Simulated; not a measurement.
# ZrIr: what the functional changes

How much do pressure and electronic structure of ZrIr hang on the functional? The cell is held and solved under LDA, PBEsol, r²SCAN. Some runs scale the volume too.

Computed with an electronic-structure code (DFT, scalar-relativistic, functionals as named in each step, unless a step's input says otherwise).

### 1 The starting structure

Symmetry: Pm-3m, No. 221, cubic system. Conventional cell: a = 3.318 Å, b = 3.318 Å, c = 3.318 Å, α = 90.00°, β = 90.00°, γ = 90.00°. Zr (site symmetry m-3m) has 8 Ir at 2.87 Å as nearest neighbours. Ir (site symmetry m-3m) has 8 Zr at 2.87 Å as nearest neighbours.

Structure file:

```
CELL_PARAMETERS angstrom
3.31800 0.00000 0.00000
0.00000 3.31800 0.00000
0.00000 0.00000 3.31800
ATOMIC_POSITIONS crystal
Zr 0.50000 0.50000 0.50000
Ir 0.00000 0.00000 0.00000
```

Atoms are numbered in the order of the input: Zr1, Ir2.

### 2 LDA, LAPW

Input file input.yaml:

```yaml
crystal:
  lattice:
    - [3.318, 0.0, 0.0]
    - [0.0, 3.318, 0.0]
    - [0.0, 0.0, 3.318]
  atoms:
    - { symbol: Zr, position: [0.5, 0.5, 0.5] }
    - { symbol: Ir, position: [0.0, 0.0, 0.0] }
kpoints:
  mp_grid: { grid: [12, 12, 12] }
  band_path:
    path:
      - [0.0, 0.0, 0.0]
      - [0.0, 0.5, 0.0]
      - [0.5, 0.5, 0.0]
      - [0.0, 0.0, 0.0]
      - [0.5, 0.5, 0.5]
      - [0.0, 0.5, 0.0]
      - [0.5, 0.5, 0.5]
      - [0.5, 0.5, 0.0]
    npoints: 5
scf:
  occupations: { method: fermi_dirac, width: 0.03 }
hamiltonian:
  xc: lda
  pseudopotentials: { kind: all_electron, lapw: { basis_error: 0.0005 } }
output:
  forces: true
  stress: true
  eigenvalues: true
```

The program printed (excerpt; [...] marks lines left out):

```text
LAPW: plane waves up to 7.985 Å⁻¹, error target 5.0e-4 eV per atom; small_component_spin mean_spin; Zr in spheres of 1.383 Å, 30 of its electrons in bands, Dirac shells []; Ir in spheres of 1.491 Å, 41 of its electrons in bands, Dirac shells []
[...]
Pseudopotentials: kind: all_electron
Pseudopotential: Zr, LAPW, valence charge 30, Koelling and Harmon's equation, gaussian nucleus
Pseudopotential: Ir, LAPW, valence charge 41, Koelling and Harmon's equation, gaussian nucleus
Functional definition: SPW92
[...]
Crystal: 2 atoms, lattice volume = 36.528 Å³
Basis set: ecut = 242.9313469695176 eV, 305 PW (Γ), exchange–correlation at level 2
Bands: 43, of which v1, the nominal top of the filled ones, is band 36 counted from 1 (35 counted from 0)
Symmetry: 48 space group operations
Space group: Pm-3m (ITA 221), of the structure as read, at distance tolerance 3.3e-5 Å
k-points: 84 of 1728
[...]
SCF iter   1: F=—  HF=-582576.982235 eV  |F-HF|=—  |Δ(HF+E_count)|=         —  Δρ=4.00e-2  dr2=1.21e0  ethr=1.71e-3  ⟨swp⟩=2.0  Hψ=21869  notcnv=0
[...]
the basis was enlarged: its passes take 351.9 KiB over the memory plan, 1 of 1 planned eigensolver slots
[...]
SCF iter  10: F=-582576.572021 eV  HF=-582576.572021 eV  |F-HF|=1.63e-8  |Δ(HF+E_count)|=   1.85e-8  Δρ=1.19e-5  dr2=5.78e-8  ethr=6.32e-10  ⟨swp⟩=2.0  Hψ=10743  notcnv=0
[...]
NSCF: frozen V_eff on 36 k-points
SCF converged after 10 iterations
Free energy (F): -582576.572021 eV
[...]
E sigma→0 (E₀):  -582576.568833 eV
Entropy (-TS):   -0.006376 eV (-3.188 meV/atom)
Fermi energy:    22.275059 eV
[...]
--- Forces (eV/Å), atoms counted from 1 ---
  atom   1  Zr    -0.00000000     0.00000000     0.00000000
  atom   2  Ir    -0.00000000     0.00000000    -0.00000000
[...]
--- Stress (GPa, compression-positive) ---
      -12.586939       0.000000       0.000000
        0.000000     -12.586939       0.000000
        0.000000       0.000000     -12.586939
  P = ⅓ Tr σ = -12.5869 GPa (-125.869 kbar)
--- Band table (eV; the first three rows and the last of 84) ---
[...]
```

Wall time 45 s (1 thread, shared host).

In short: pressure -12.59 GPa; no gap.

### 3 LDA, PAW

Changes to input.yaml since step 2:

```diff
@@ -25,3 +25,3 @@
   xc: lda
-  pseudopotentials: { kind: all_electron, lapw: { basis_error: 0.0005 } }
+  pseudopotentials: { kind: paw }
 output:
@@ -30 +30,2 @@
   eigenvalues: true
+  efg: { contact_densities: true }
```

The program printed (excerpt; [...] marks lines left out):

```text
Zr, Ir: output.efg is read without spin–orbit coupling, which moves field gradients at and beside such atoms by some per cent and up to a factor of two; PAW files take it under magnetization.noncollinear and magnetization.spin_orbit
[...]
Pseudopotentials: kind: paw
Pseudopotential: Zr, paw, valence charge 12, recommended cutoff 420 eV (normal)
Pseudopotential: Ir, paw, valence charge 17, recommended cutoff 420 eV (normal)
[... 1 set-up line as earlier in the session ...]
[...]
Crystal: 2 atoms, lattice volume = 36.528 Å³
Basis set: ecut = 420 eV, 739 PW (Γ)
Bands: 19, of which v1, the nominal top of the filled ones, is band 15 counted from 1 (14 counted from 0)
[... 2 set-up lines as earlier in the session ...]
k-points: 84 of 1728
[...]
  atom   2  Ir    -0.00000000     0.00000000    -0.00000000
[...]
--- Stress (GPa, compression-positive) ---
      -12.596853       0.000000       0.000000
        0.000000     -12.596853       0.000000
        0.000000       0.000000     -12.596853
  P = ⅓ Tr σ = -12.5969 GPa (-125.969 kbar)
--- PAW observables at the nuclei: V_zz in 10²¹ V/m², potentials from the cell's mean, atoms counted from 1 ---
  atom   1  Zr V_zz =    -0.000000   η = 0.0000   by run symmetry: forbidden
            electrostatic potential = -5934.690533 V   contact ρ = 488386.744586 e/Å³
  atom   2  Ir V_zz =    +0.000000   η = 0.0000   by run symmetry: forbidden
            electrostatic potential = -15789.571976 V   contact ρ = 11123892.492939 e/Å³
--- Band table (eV; the first three rows and the last of 84) ---
  k-point 0: bands = ["-73.4764", "-30.4788", "-30.2698", "-30.2698", "-30.2698", "-8.3754", "-8.3754", "-8.3754", "10.6044", "13.4489", "13.4489", "16.3864", "16.3864", "16.3864", "20.0455", "20.0455", "22.9725", "22.9725", "22.9725"]
[...]
```

Run time: 5.7 s. Hardware: 1 thread, shared host.

Read from it: pressure -12.60 GPa; no gap.

### 4 LDA, LAPW, volume × 0.96

Input file input.yaml:

```yaml
crystal:
  lattice:
    - [3.273156665, 0.0, 0.0]
    - [0.0, 3.273156665, 0.0]
    - [0.0, 0.0, 3.273156665]
  atoms:
    - { symbol: Zr, position: [0.5, 0.5, 0.5] }
    - { symbol: Ir, position: [0.0, 0.0, 0.0] }
kpoints:
  mp_grid: { grid: [12, 12, 12] }
scf:
  occupations: { method: fermi_dirac, width: 0.03 }
hamiltonian:
  xc: lda
  pseudopotentials: { kind: all_electron, lapw: { basis_error: 0.0005 } }
output:
  forces: true
  stress: true
  eigenvalues: true
```

The program printed (excerpt; [...] marks lines left out):

```text
LAPW: plane waves up to 8.102 Å⁻¹, error target 5.0e-4 eV per atom; small_component_spin mean_spin; Zr in spheres of 1.362 Å, 30 of its electrons in bands, Dirac shells []; Ir in spheres of 1.473 Å, 41 of its electrons in bands, Dirac shells []
[...]
[... 4 set-up lines as earlier in the session ...]
[...]
Crystal: 2 atoms, lattice volume = 35.067 Å³
Basis set: ecut = 250.10992861916628 eV, 305 PW (Γ), exchange–correlation at level 2
Bands: 43, of which v1, the nominal top of the filled ones, is band 36 counted from 1 (35 counted from 0)
[... 2 set-up lines as earlier in the session ...]
k-points: 84 of 1728
[...]
SCF iter   1: F=—  HF=-582577.006483 eV  |F-HF|=—  |Δ(HF+E_count)|=         —  Δρ=3.79e-2  dr2=1.00e0  ethr=1.41e-3  ⟨swp⟩=2.0  Hψ=21930  notcnv=0
[...]
the basis was enlarged: its passes take 351.9 KiB over the memory plan, 1 of 1 planned eigensolver slots
[...]
SCF iter  10: F=-582576.654923 eV  HF=-582576.654923 eV  |F-HF|=5.72e-8  |Δ(HF+E_count)|=   4.75e-8  Δρ=8.17e-6  dr2=3.25e-8  ethr=4.91e-10  ⟨swp⟩=2.0  Hψ=10743  notcnv=0
[...]
SCF converged after 10 iterations
Free energy (F): -582576.654923 eV
[...]
E sigma→0 (E₀):  -582576.651988 eV
Entropy (-TS):   -0.005870 eV (-2.935 meV/atom)
Fermi energy:    23.374943 eV
[...]
--- Forces (eV/Å), atoms counted from 1 ---
  atom   1  Zr    -0.00000000    -0.00000000     0.00000000
  atom   2  Ir    -0.00000000     0.00000000     0.00000000
[...]
--- Stress (GPa, compression-positive) ---
       -5.319434       0.000000       0.000000
        0.000000      -5.319434       0.000000
        0.000000       0.000000      -5.319434
  P = ⅓ Tr σ = -5.3194 GPa (-53.194 kbar)
--- Band table (eV; the first three rows and the last of 84) ---
[...]
```

Run time: 32 s. Hardware: 1 thread, shared host.

In short: pressure -5.32 GPa; no gap.

### 5 LDA, PAW, volume × 0.96

Changes to input.yaml since step 4:

```diff
@@ -14,3 +14,3 @@
   xc: lda
-  pseudopotentials: { kind: all_electron, lapw: { basis_error: 0.0005 } }
+  pseudopotentials: { kind: paw }
 output:
@@ -19 +19,2 @@
   eigenvalues: true
+  efg: { contact_densities: true }
```

The program printed (excerpt; [...] marks lines left out):

```text
Zr, Ir: output.efg is read without spin–orbit coupling, which moves field gradients at and beside such atoms by some per cent and up to a factor of two; PAW files take it under magnetization.noncollinear and magnetization.spin_orbit
[...]
[... 4 set-up lines as earlier in the session ...]
[...]
Crystal: 2 atoms, lattice volume = 35.067 Å³
Basis set: ecut = 420 eV, 691 PW (Γ)
Bands: 19, of which v1, the nominal top of the filled ones, is band 15 counted from 1 (14 counted from 0)
[... 2 set-up lines as earlier in the session ...]
k-points: 84 of 1728
[...]
  atom   1  Zr     0.00000000    -0.00000000    -0.00000000
  atom   2  Ir    -0.00000000     0.00000000     0.00000000
[...]
--- Stress (GPa, compression-positive) ---
       -5.328837       0.000000       0.000000
       -0.000000      -5.328837       0.000000
        0.000000       0.000000      -5.328837
  P = ⅓ Tr σ = -5.3288 GPa (-53.288 kbar)
--- PAW observables at the nuclei: V_zz in 10²¹ V/m², potentials from the cell's mean, atoms counted from 1 ---
  atom   1  Zr V_zz =    +0.000000   η = 0.0000   by run symmetry: forbidden
            electrostatic potential = -5935.985475 V   contact ρ = 488387.703609 e/Å³
  atom   2  Ir V_zz =    +0.000000   η = 0.0000   by run symmetry: forbidden
            electrostatic potential = -15790.631843 V   contact ρ = 11123911.167796 e/Å³
--- Band table (eV; the first three rows and the last of 84) ---
  k-point 0: bands = ["-72.6201", "-29.4438", "-29.4239", "-29.4239", "-29.4239", "-7.3376", "-7.3376", "-7.3376", "11.3330", "14.0764", "14.0764", "17.2006", "17.2006", "17.2006", "21.0400", "21.0400", "24.1409", "24.1409", "24.1409"]
[...]
```

It took 3.7 s on 1 thread, shared host.

Result: pressure -5.33 GPa; no gap.

### 6 PBEsol, LAPW

Input file input.yaml:

```yaml
crystal:
  lattice:
    - [3.318, 0.0, 0.0]
    - [0.0, 3.318, 0.0]
    - [0.0, 0.0, 3.318]
  atoms:
    - { symbol: Zr, position: [0.5, 0.5, 0.5] }
    - { symbol: Ir, position: [0.0, 0.0, 0.0] }
kpoints:
  mp_grid: { grid: [12, 12, 12] }
  band_path:
    path:
      - [0.0, 0.0, 0.0]
      - [0.0, 0.5, 0.0]
      - [0.5, 0.5, 0.0]
      - [0.0, 0.0, 0.0]
      - [0.5, 0.5, 0.5]
      - [0.0, 0.5, 0.0]
      - [0.5, 0.5, 0.5]
      - [0.5, 0.5, 0.0]
    npoints: 5
scf:
  occupations: { method: fermi_dirac, width: 0.03 }
hamiltonian:
  xc: pbesol
  pseudopotentials: { kind: all_electron, lapw: { basis_error: 0.0005 } }
output:
  forces: true
  stress: true
  eigenvalues: true
```

The program printed (excerpt; [...] marks lines left out):

```text
LAPW: plane waves up to 7.999 Å⁻¹, error target 5.0e-4 eV per atom; small_component_spin mean_spin; Zr in spheres of 1.385 Å, 30 of its electrons in bands, Dirac shells []; Ir in spheres of 1.489 Å, 41 of its electrons in bands, Dirac shells []
[...]
[... 3 set-up lines as earlier in the session ...]
Functional definition: PBEsol
[...]
Crystal: 2 atoms, lattice volume = 36.528 Å³
Basis set: ecut = 243.7577599034173 eV, 305 PW (Γ), exchange–correlation at level 2
Bands: 43, of which v1, the nominal top of the filled ones, is band 36 counted from 1 (35 counted from 0)
[... 2 set-up lines as earlier in the session ...]
k-points: 84 of 1728
[...]
the basis was enlarged: its passes take 417.6 KiB over the memory plan, 1 of 1 planned eigensolver slots
[...]
SCF iter  10: F=-582763.132531 eV  HF=-582763.132531 eV  |F-HF|=9.78e-9  |Δ(HF+E_count)|=   1.42e-8  Δρ=1.17e-5  dr2=5.40e-8  ethr=5.85e-10  ⟨swp⟩=2.0  Hψ=10744  notcnv=0
[...]
NSCF: frozen V_eff on 36 k-points
SCF converged after 10 iterations
Free energy (F): -582763.132531 eV
[...]
E sigma→0 (E₀):  -582763.129229 eV
Entropy (-TS):   -0.006606 eV (-3.303 meV/atom)
Fermi energy:    22.438427 eV
[...]
--- Forces (eV/Å), atoms counted from 1 ---
  atom   1  Zr    -0.00000000    -0.00000000     0.00000000
  atom   2  Ir    -0.00000000     0.00000000     0.00000000
[...]
--- Stress (GPa, compression-positive) ---
       -8.722324       0.000000       0.000000
        0.000000      -8.722324       0.000000
        0.000000       0.000000      -8.722324
  P = ⅓ Tr σ = -8.7223 GPa (-87.223 kbar)
--- Band table (eV; the first three rows and the last of 84) ---
[...]
```

Wall time 31 s (1 thread, shared host).

In short: pressure -8.72 GPa; no gap.

### 7 PBEsol, PAW

Changes to input.yaml since step 6:

```diff
@@ -25,3 +25,3 @@
   xc: pbesol
-  pseudopotentials: { kind: all_electron, lapw: { basis_error: 0.0005 } }
+  pseudopotentials: { kind: paw }
 output:
@@ -30 +30,2 @@
   eigenvalues: true
+  efg: { contact_densities: true }
```

The program printed (excerpt; [...] marks lines left out):

```text
Zr, Ir: output.efg is read without spin–orbit coupling, which moves field gradients at and beside such atoms by some per cent and up to a factor of two; PAW files take it under magnetization.noncollinear and magnetization.spin_orbit
[...]
[... 4 set-up lines as earlier in the session ...]
[...]
Crystal: 2 atoms, lattice volume = 36.528 Å³
Basis set: ecut = 420 eV, 739 PW (Γ), exchange–correlation on 48×48×48 points (8 copies of the dense FFT grid, shifted against one another)
Bands: 19, of which v1, the nominal top of the filled ones, is band 15 counted from 1 (14 counted from 0)
[... 2 set-up lines as earlier in the session ...]
k-points: 84 of 1728
[...]
  atom   1  Zr     0.00000000     0.00000000    -0.00000000
  atom   2  Ir    -0.00000000    -0.00000000     0.00000000
[...]
--- Stress (GPa, compression-positive) ---
       -8.721972       0.000000       0.000000
        0.000000      -8.721972       0.000000
        0.000000       0.000000      -8.721972
  P = ⅓ Tr σ = -8.7220 GPa (-87.220 kbar)
--- PAW observables at the nuclei: V_zz in 10²¹ V/m², potentials from the cell's mean, atoms counted from 1 ---
  atom   1  Zr V_zz =    +0.000000   η = 0.0000   by run symmetry: forbidden
            electrostatic potential = -5934.449211 V   contact ρ = 489724.450086 e/Å³
  atom   2  Ir V_zz =    +0.000000   η = 0.0000   by run symmetry: forbidden
            electrostatic potential = -15789.362426 V   contact ρ = 11152227.089482 e/Å³
--- Band table (eV; the first three rows and the last of 84) ---
  k-point 0: bands = ["-73.2646", "-30.3360", "-30.1091", "-30.1091", "-30.1091", "-8.2127", "-8.2127", "-8.2127", "10.7492", "13.5984", "13.5984", "16.5518", "16.5518", "16.5518", "20.2255", "20.2255", "23.1585", "23.1585", "23.1585"]
[...]
```

It took 5.2 s on 1 thread, shared host.

Result: pressure -8.72 GPa; no gap.

### 8 r²SCAN, LAPW

Changes to input.yaml since step 7:

```diff
@@ -24,4 +24,4 @@
 hamiltonian:
-  xc: pbesol
-  pseudopotentials: { kind: paw }
+  xc: r2scan
+  pseudopotentials: { kind: all_electron, lapw: { basis_error: 0.0005 } }
 output:
@@ -30,2 +30 @@
   eigenvalues: true
-  efg: { contact_densities: true }
```

The program printed (excerpt; [...] marks lines left out):

```text
LAPW: plane waves up to 8.003 Å⁻¹, error target 5.0e-4 eV per atom; small_component_spin mean_spin; Zr in spheres of 1.386 Å, 30 of its electrons in bands, Dirac shells []; Ir in spheres of 1.488 Å, 41 of its electrons in bands, Dirac shells []
[...]
[... 3 set-up lines as earlier in the session ...]
Functional definition: r2SCAN
[...]
Crystal: 2 atoms, lattice volume = 36.528 Å³
Basis set: ecut = 244.03936985493672 eV, 305 PW (Γ), exchange–correlation at level 3
Bands: 43, of which v1, the nominal top of the filled ones, is band 36 counted from 1 (35 counted from 0)
[... 2 set-up lines as earlier in the session ...]
k-points: 84 of 1728
[...]
the basis was enlarged: its passes take 3.8 MiB over the memory plan, 1 of 1 planned eigensolver slots
[...]
SCF iter  11: F=-583025.497538 eV  HF=-583025.497538 eV  |F-HF|=4.96e-8  |Δ(HF+E_count)|=   6.64e-9  Δρ=6.86e-6  dr2=2.33e-8  dr2_τ=4.59e-8  ethr=3.34e-10  ⟨swp⟩=2.2  Hψ=10764  notcnv=0
[...]
NSCF: frozen V_eff on 36 k-points
SCF converged after 11 iterations
Free energy (F): -583025.497538 eV
[...]
E sigma→0 (E₀):  -583025.494497 eV
Entropy (-TS):   -0.006083 eV (-3.042 meV/atom)
Fermi energy:    22.601684 eV
[...]
--- Forces (eV/Å), atoms counted from 1 ---
  atom   1  Zr    -0.00000000     0.00000000    -0.00000000
  atom   2  Ir    -0.00000000     0.00000000     0.00000000
[...]
--- Stress (GPa, compression-positive) ---
       -4.541242       0.000000       0.000000
        0.000000      -4.541242       0.000000
        0.000000       0.000000      -4.541242
  P = ⅓ Tr σ = -4.5412 GPa (-45.412 kbar)
--- Band table (eV; the first three rows and the last of 84) ---
[...]
```

Run time: 36 s. Hardware: 1 thread, shared host.

Result: pressure -4.54 GPa; no gap.

### 9 r²SCAN, PAW

Changes to input.yaml since step 8:

```diff
@@ -25,3 +25,3 @@
   xc: r2scan
-  pseudopotentials: { kind: all_electron, lapw: { basis_error: 0.0005 } }
+  pseudopotentials: { kind: paw }
 output:
@@ -30 +30,2 @@
   eigenvalues: true
+  efg: { contact_densities: true }
```

The program printed (excerpt; [...] marks lines left out):

```text
Zr, Ir: output.efg is read without spin–orbit coupling, which moves field gradients at and beside such atoms by some per cent and up to a factor of two; PAW files take it under magnetization.noncollinear and magnetization.spin_orbit
[...]
[... 1 set-up line as earlier in the session ...]
Pseudopotential: Zr, paw, valence charge 12, recommended cutoff 500 eV (meta_gga)
Pseudopotential: Ir, paw, valence charge 17, recommended cutoff 500 eV (meta_gga)
[... 1 set-up line as earlier in the session ...]
[...]
Crystal: 2 atoms, lattice volume = 36.528 Å³
Basis set: ecut = 500 eV, 925 PW (Γ), exchange–correlation on 100×100×100 points (64 copies of the dense FFT grid, shifted against one another)
Bands: 19, of which v1, the nominal top of the filled ones, is band 15 counted from 1 (14 counted from 0)
[... 2 set-up lines as earlier in the session ...]
[...]
  atom   1  Zr     0.00000000     0.00000000    -0.00000000
  atom   2  Ir    -0.00000000     0.00000000     0.00000000
[...]
--- Stress (GPa, compression-positive) ---
       -4.530751      -0.000000       0.000000
        0.000000      -4.530751       0.000000
        0.000000       0.000000      -4.530751
  P = ⅓ Tr σ = -4.5308 GPa (-45.308 kbar)
--- PAW observables at the nuclei: V_zz in 10²¹ V/m², potentials from the cell's mean, atoms counted from 1 ---
  atom   1  Zr V_zz =    -0.000000   η = 0.0000   by run symmetry: forbidden
            electrostatic potential = -5933.686894 V   contact ρ = 490171.153680 e/Å³
  atom   2  Ir V_zz =    -0.000000   η = 0.0000   by run symmetry: forbidden
            electrostatic potential = -15789.596722 V   contact ρ = 11161282.112579 e/Å³
--- Band table (eV; the first three rows and the last of 84) ---
  k-point 0: bands = ["-75.1564", "-32.1329", "-31.4238", "-31.4238", "-31.4238", "-9.2687", "-9.2687", "-9.2687", "10.4693", "13.4916", "13.4916", "16.5296", "16.5296", "16.5296", "20.5202", "20.5202", "23.4689", "23.4689", "23.4689"]
[...]
```

It took 8.1 s on 1 thread, shared host.

Result: pressure -4.53 GPa; no gap.

### 10 Comparison

| run | pressure (GPa) | SCF cycles, all passes |
| --- | --- | --- |
| LDA, LAPW | -12.59 | 10 |
| LDA, PAW | -12.60 | 6 |
| LDA, LAPW, volume × 0.96 | -5.32 | 10 |
| LDA, PAW, volume × 0.96 | -5.33 | 6 |
| PBEsol, LAPW | -8.72 | 10 |
| PBEsol, PAW | -8.72 | 6 |
| r²SCAN, LAPW | -4.54 | 11 |
| r²SCAN, PAW | -4.53 | 7 |

### 11 Results

| quantity | value |
| --- | --- |
| pressure, LDA (LAPW) | -12.59 GPa |
| pressure, PBEsol (LAPW) | -8.72 GPa |
| pressure, r²SCAN (LAPW) | -4.54 GPa |
| pressure, LDA, LAPW, volume × 0.96 | -5.32 GPa |

**Reading.** LAPW pressures run LDA (-12.6 GPa) < PBEsol (-8.7 GPa) < r²SCAN (-4.5 GPa); a lower pressure means a smaller equilibrium volume. Over the pairs set side by side here (LDA, LDA, PBEsol, r²SCAN), PAW stays within 0.01 GPa of LAPW. Spin-orbit coupling is left out, though the cell holds Ir; in elements this heavy it can shift bands and gaps by tenths of an eV.
